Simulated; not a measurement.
# ScPt3: LAPW beside PAW, part 2 of 2

Does the method matter for ScPt3? The same cell, functional and mesh are run with LAPW, all electrons, frozen-core PAW and all-electron PAW on datasets made for the crystal.

DFT PBE; a database cell (COD). «Crystal datasets» are all-electron PAW datasets made for this crystal. The steps go on from the part before.

**4. All-electron PAW on datasets made for the crystal**

The input, input.yaml:

```yaml
crystal:
  lattice:
    - [3.954, 0.0, 0.0]
    - [0.0, 3.954, 0.0]
    - [0.0, 0.0, 3.954]
  atoms:
    - { symbol: Sc, position: [0.0, 0.0, 0.0] }
    - { symbol: Pt, position: [0.0, 0.5, 0.5] }
    - { symbol: Pt, position: [0.5, 0.0, 0.5] }
    - { symbol: Pt, position: [0.5, 0.5, 0.0] }
kpoints:
  mp_grid: { grid: [10, 10, 10] }
  band_path:
    path:
      - [0.0, 0.0, 0.0]
      - [0.0, 0.5, 0.0]
      - [0.5, 0.5, 0.0]
      - [0.0, 0.0, 0.0]
      - [0.5, 0.5, 0.5]
      - [0.0, 0.5, 0.0]
      - [0.5, 0.5, 0.5]
      - [0.5, 0.5, 0.0]
    npoints: 8
scf:
  occupations: { method: fermi_dirac, width: 0.08 }
hamiltonian:
  xc: pbe
  pseudopotentials: { kind: all_electron, datasets: crystal }
output:
  forces: true
  stress: true
  eigenvalues: true
  efg: { contact_densities: true }
```

The program printed:

```text
hamiltonian.pseudopotentials.datasets: crystal makes datasets for this crystal and solves the spheres of its atoms anew in each pass: cutoff 260.0 eV, the density's 1040.0 eV; for an error of 0.50 meV an atom under PBE, 2.0 meV for the cell; an energy difference from a run of another recipe may be off by several times the error for the cell, under r2SCAN by more, where some 0.1 meV an atom stays at smaller errors; Sc in spheres of 1.376 Å, 11 of its electrons in bands; Pt in spheres of 1.376 Å, 18 of its electrons in bands
band count auto-derived: 41 (N_el = 65.0; filled up to band 33; 39 by the electrons, moments and atoms)
Pt: output.efg is read without spin–orbit coupling, which moves field gradients at and beside such atoms by some per cent and up to a factor of two; PAW files take it under magnetization.noncollinear and magnetization.spin_orbit
Engine: dft
Pseudopotentials: kind: all_electron
Pseudopotential: Sc, paw, valence charge 11, recommended cutoff 260 eV (normal), Koelling and Harmon's equation, gaussian nucleus
Pseudopotential: Pt, paw, valence charge 18, recommended cutoff 260 eV (normal), Koelling and Harmon's equation, gaussian nucleus
Functional definition: PBE
  parameter kappa = 0.804
  parameter beta = 0.06672455060314922
  exchange = pbe_x(kappa = kappa, mu = beta*pi^2/3)
  correlation = pbe_c(beta = beta)
Crystal: 4 atoms, lattice volume = 61.817 Å³
Basis set: ecut = 260 eV, 619 PW (Γ), exchange–correlation on 48×48×48 points (8 copies of the dense FFT grid, shifted against one another)
Bands: 41, of which v1, the nominal top of the filled ones, is band 33 counted from 1 (32 counted from 0)
Symmetry: 48 space group operations
Space group: Pm-3m (ITA 221), of the structure as read, at distance tolerance 4.0e-5 Å
k-points: 56 of 1000
Non-local potential: Sc, projectors of the file, l = 0: 2, l = 1: 2, l = 2: 2
Non-local potential: Pt, projectors of the file, l = 0: 3, l = 1: 2, l = 2: 2
PAW form: soft (Blöchl's): semilocal exchange-correlation on the pseudo side does not see the compensation charge
PAW one-centre angular grid: Sc, 590 points (default); XC on its mesh's 1957 points in the sphere
PAW one-centre angular grid: Pt, 590 points (default); XC on its mesh's 1817 points in the sphere
Initial density: superposition of atomic densities (neutral atoms: chi_scale 0, normalization atom)
Initial wavefunctions: pseudopotential atomic-orbital guess
Functional: x = pbe(κ = 0.804, μ = 0.2195149727645171), c = pbe(β = 0.06672455060314922)
iter 1 solved again at ethr=2.39e-2 eV; its pass at ethr=1.00e-1 eV (dr2=1.56e1 eV) is discarded
SCF iter   1: F=—  HF=-1523674.408933 eV  |F-HF|=—  |Δ(HF+E_count)|=         —  Δρ=1.41e-1  dr2=1.61e1  ethr=2.39e-2  ⟨swp⟩=2.0  Hψ=11056  notcnv=0
preconditioner: auto → Kerker (q_TF=auto, 2.751 Å⁻¹)  [metal: Δε(μ)=0.075 eV  Ē_g=10.738 eV  σ=0.080 eV  W_gap=0.23  n_scr=18 (ndim 8)  ℏωp=29.5 eV  f_vac=0.000  D(μ)=1.90/eV (n_scr^D=18)]
SCF iter   2: F=—  HF=-1523672.177906 eV  |F-HF|=—  |Δ(HF+E_count)|=    2.23e0  Δρ=5.90e-2  dr2=2.51e0  ethr=2.39e-2  ⟨swp⟩=2.2  Hψ=4614  notcnv=0
iter 3 solved again at ethr=1.16e-4 eV; its pass at ethr=3.86e-3 eV (dr2=7.52e-2 eV) is discarded
SCF iter   3: F=—  HF=-1523671.394049 eV  |F-HF|=—  |Δ(HF+E_count)|=   7.84e-1  Δρ=1.17e-2  dr2=7.40e-2  ethr=1.16e-4  ⟨swp⟩=2.2  Hψ=9901  notcnv=0  defer=2
SCF iter   4: F=—  HF=-1523671.666733 eV  |F-HF|=—  |Δ(HF+E_count)|=   2.73e-1  Δρ=1.94e-2  dr2=2.98e-1  ethr=1.14e-4  ⟨swp⟩=3.1  Hψ=5555  notcnv=0  defer=1
SCF iter   5: F=—  HF=-1523671.668007 eV  |F-HF|=—  |Δ(HF+E_count)|=   1.27e-3  Δρ=2.58e-3  dr2=4.44e-3  ethr=1.14e-4  ⟨swp⟩=3.0  Hψ=5421  notcnv=0
SCF iter   6: F=—  HF=-1523671.673254 eV  |F-HF|=—  |Δ(HF+E_count)|=   5.25e-3  Δρ=2.29e-3  dr2=4.72e-3  ethr=6.83e-6  ⟨swp⟩=3.0  Hψ=5429  notcnv=0
SCF iter   7: F=—  HF=-1523671.672901 eV  |F-HF|=—  |Δ(HF+E_count)|=   3.53e-4  Δρ=4.98e-4  dr2=2.25e-4  ethr=6.83e-6  ⟨swp⟩=2.4  Hψ=4168  notcnv=0
SCF iter   8: F=—  HF=-1523671.672866 eV  |F-HF|=—  |Δ(HF+E_count)|=   3.42e-5  Δρ=2.00e-4  dr2=4.08e-5  ethr=3.47e-7  ⟨swp⟩=3.0  Hψ=4342  notcnv=0
SCF iter   9: F=—  HF=-1523671.672810 eV  |F-HF|=—  |Δ(HF+E_count)|=   5.61e-5  Δρ=5.84e-5  dr2=2.41e-6  ethr=6.27e-8  ⟨swp⟩=3.0  Hψ=4527  notcnv=0
SCF iter  10: F=—  HF=-1523671.672810 eV  |F-HF|=—  |Δ(HF+E_count)|=   1.22e-7  Δρ=4.69e-5  dr2=1.80e-6  ethr=3.71e-9  ⟨swp⟩=3.0  Hψ=5092  notcnv=0
SCF iter  11: F=—  HF=-1523671.672810 eV  |F-HF|=—  |Δ(HF+E_count)|=   2.68e-7  Δρ=1.67e-5  dr2=2.71e-7  ethr=2.77e-9  ⟨swp⟩=2.1  Hψ=4146  notcnv=0
SCF iter  12: F=-1523671.672810 eV  HF=-1523671.672810 eV  |F-HF|=4.28e-8  |Δ(HF+E_count)|=   2.33e-8  Δρ=7.78e-6  dr2=5.52e-8  ethr=4.17e-10  ⟨swp⟩=2.2  Hψ=4153  notcnv=0
SCF 1 converged in 12 iterations: F = -1523671.672840 eV  dr2 = 5.52e-8
  Residual-converged pass: ⟨swp⟩=3.1  Hψ=5265  notcnv=0  max |occ|·‖R‖ = 6.6e-6 eV (tolerance 6.7e-6 eV)  dr2=5.48e-8  dr2_onsite=1.87e-8  max |Δocc| = 1.2e-10
NSCF: frozen V_eff on 57 k-points
SCF converged after 12 iterations
Free energy (F): -1523671.672840 eV
Harris-Foulkes:  -1523671.672840 eV  (|F-HF|=4.28e-8)
Internal energy: -1523671.622590 eV  (E = F + TS)
E sigma→0 (E₀):  -1523671.647715 eV
Entropy (-TS):   -0.050250 eV (-12.563 meV/atom)
Past the cutoff: the bands carry plane waves up to 1.75 times it, of which those up to 1.5 times it add -0.000520 eV an atom, each by itself; the spheres take 0.000396 eV an atom off the energy for waves past 1.75 times it
By the cutoff:   a pressure is off by up to 0.009 GPa (1.2 times the spheres' own share and the shells' term, over an atom's volume, and 0.004 GPa: a bound that held against runs at twice the plane waves)
Past the cutoffs: a stress includes 0.0009 GPa for waves and charges beyond them, in addition to the slope of what the spheres take
In the spheres:  the bands' charges fall short by 1.7e-6 e at most (sound up to 1e-3)
Fermi energy:    25.020375 eV
--- Per-component energies (eV) ---
  The terms above E_closure are by the made datasets' own strengths, without shells solved beside the bands.
--- Forces (eV/Å), atoms counted from 1 ---
  atom   1  Sc    -0.00000000    -0.00000000    -0.00000000
  atom   2  Pt    -0.00000000     0.00000000    -0.00000000
  atom   3  Pt    -0.00000000     0.00000000    -0.00000000
  atom   4  Pt     0.00000000     0.00000000    -0.00000000
  max |Σ_I F_I| component: 4.30e-29 eV/Å
--- Stress (GPa, compression-positive) ---
        8.560260      -0.000000       0.000000
        0.000000       8.560260       0.000000
        0.000000       0.000000       8.560260
  P = ⅓ Tr σ = 8.5603 GPa (85.603 kbar)
--- PAW observables at the nuclei: V_zz in 10²¹ V/m², potentials from the cell's mean, atoms counted from 1 ---
  atom   1  Sc V_zz =    -0.000000   η = 0.0000   by run symmetry: forbidden
            electrostatic potential = -2384.375585 V   contact ρ = 48607.103227 e/Å³
  atom   2  Pt V_zz =    -6.013832   η = 0.0000   by run symmetry: allowed
            electrostatic potential = -16125.546356 V   contact ρ = 12077638.256020 e/Å³
  atom   3  Pt V_zz =    -6.013832   η = 0.0000   by run symmetry: allowed
            electrostatic potential = -16125.546356 V   contact ρ = 12077638.256000 e/Å³
  atom   4  Pt V_zz =    -6.013832   η = 0.0000   by run symmetry: allowed
            electrostatic potential = -16125.546355 V   contact ρ = 12077638.255954 e/Å³
--- Band table (eV; the first three rows and the last of 56) ---
  k-point 0: bands = ["-73.3314", "-73.3019", "-73.3019", "-27.6949", "-27.6949", "-27.6949", "-27.5059", "-27.5059", "-27.5059", "-27.4031", "-27.4031", "-27.4031", "-23.9387", "-2.5961", "-2.5961", "-2.5961", "15.8926", "18.6539", "18.9431", "18.9431", "19.2073", "19.2073", "19.2073", "22.2506", "22.2506", "22.2506", "23.9770", "23.9770", "25.0293", "25.5303", "25.5303", "25.5303", "27.4759", "27.4759", "27.4759", "28.4065", "28.4065"]
  k-point 1: bands = ["-73.3308", "-73.3026", "-73.3019", "-27.6909", "-27.6909", "-27.6884", "-27.5070", "-27.5070", "-27.5062", "-27.4109", "-27.4061", "-27.4061", "-23.9376", "-2.6020", "-2.5970", "-2.5970", "16.0229", "18.7347", "18.9933", "19.0507", "19.2517", "19.2871", "19.2871", "22.1776", "22.2838", "22.2838", "23.8696", "23.9875", "24.9161", "25.0419", "25.0419", "25.5307", "26.6815", "27.6599", "27.6599", "28.3488", "28.5569"]
  k-point 2: bands = ["-73.3290", "-73.3044", "-73.3019", "-27.6796", "-27.6796", "-27.6693", "-27.5106", "-27.5106", "-27.5069", "-27.4334", "-27.4140", "-27.4140", "-23.9349", "-2.6175", "-2.5995", "-2.5995", "16.4022", "18.9588", "19.1278", "19.3618", "19.3784", "19.5239", "19.5239", "21.9769", "22.3606", "22.3606", "23.5650", "24.0022", "24.1430", "24.1430", "24.5929", "25.2571", "25.5315", "27.5938", "27.5938", "28.1920", "28.4880"]
  k-point 55: bands = ["-73.3117", "-73.3117", "-73.3117", "-27.7967", "-27.6555", "-27.6555", "-27.6555", "-27.4276", "-27.4276", "-27.4047", "-27.4047", "-27.4047", "-23.9337", "-2.6216", "-2.6216", "-2.6216", "18.4748", "18.4748", "18.4748", "19.1536", "21.2829", "21.2829", "21.2829", "22.2115", "22.2115", "22.2115", "22.8546", "22.8546", "24.6796", "25.0804", "25.0804", "25.0804", "25.4183", "25.4183", "25.4183", "27.6968", "27.6968"]
```

Run time: 44 s. Hardware: 1 thread, shared host.

Result: pressure 8.56 GPa; no gap; Vzz Sc1 0 (by symmetry or below 0.004), Pt2 -6.01 (η = 0.00) (10²¹ V/m²).

```csv
atom,contact density (e/Å³)
Sc1,48607.1
Pt2,1.207764e+07
```

**5. Comparison**

| method | pressure (GPa) | Vzz Pt2 (10²¹ V/m²) | SCF cycles, all passes |
| --- | --- | --- | --- |
| LAPW | 8.56 | – | 11 |
| PAW | 8.57 | -5.97 | 6 |
| crystal datasets | 8.56 | -6.01 | 12 |

**6. Summary of results**

What follows sums up all 2 parts.

```
           quantity                                           value
           pressure  LAPW 8.56, PAW 8.57, crystal datasets 8.56 GPa
         gap (LAPW)                                            none
Bader charges (PAW)                          Sc1 +1.62, Pt2 -0.54 e
```

What this shows: The pressure of 8.6 GPa pushes the cell to expand, with the atoms held in place. The count of 137 electrons in bands leaves a band partly filled, so there is no gap. Pt 5d carries the largest share, 86 %, of the projected states within 0.3 eV of the Fermi level. The projection holds only the free atom's occupied shells (Sc 4s, Sc 3d, Pt 6s, Pt 5d in this range). The field gradient at Pt2, the largest by crystal datasets, is -5.97 by PAW and -6.01 by crystal datasets (10²¹ V/m²), within 5 %. Spin–orbit coupling is left out, which moves gradients at and beside heavy atoms by some per cent and at worst by a factor of two. In pressure, PAW differs from LAPW by +0.01 GPa. The price, with the outputs that each input asks for: 2.2 min for LAPW against 24 s for PAW, about 5 to one. Spin-orbit coupling is left out, though the cell holds Pt; in elements this heavy it can shift bands and gaps by tenths of an eV.
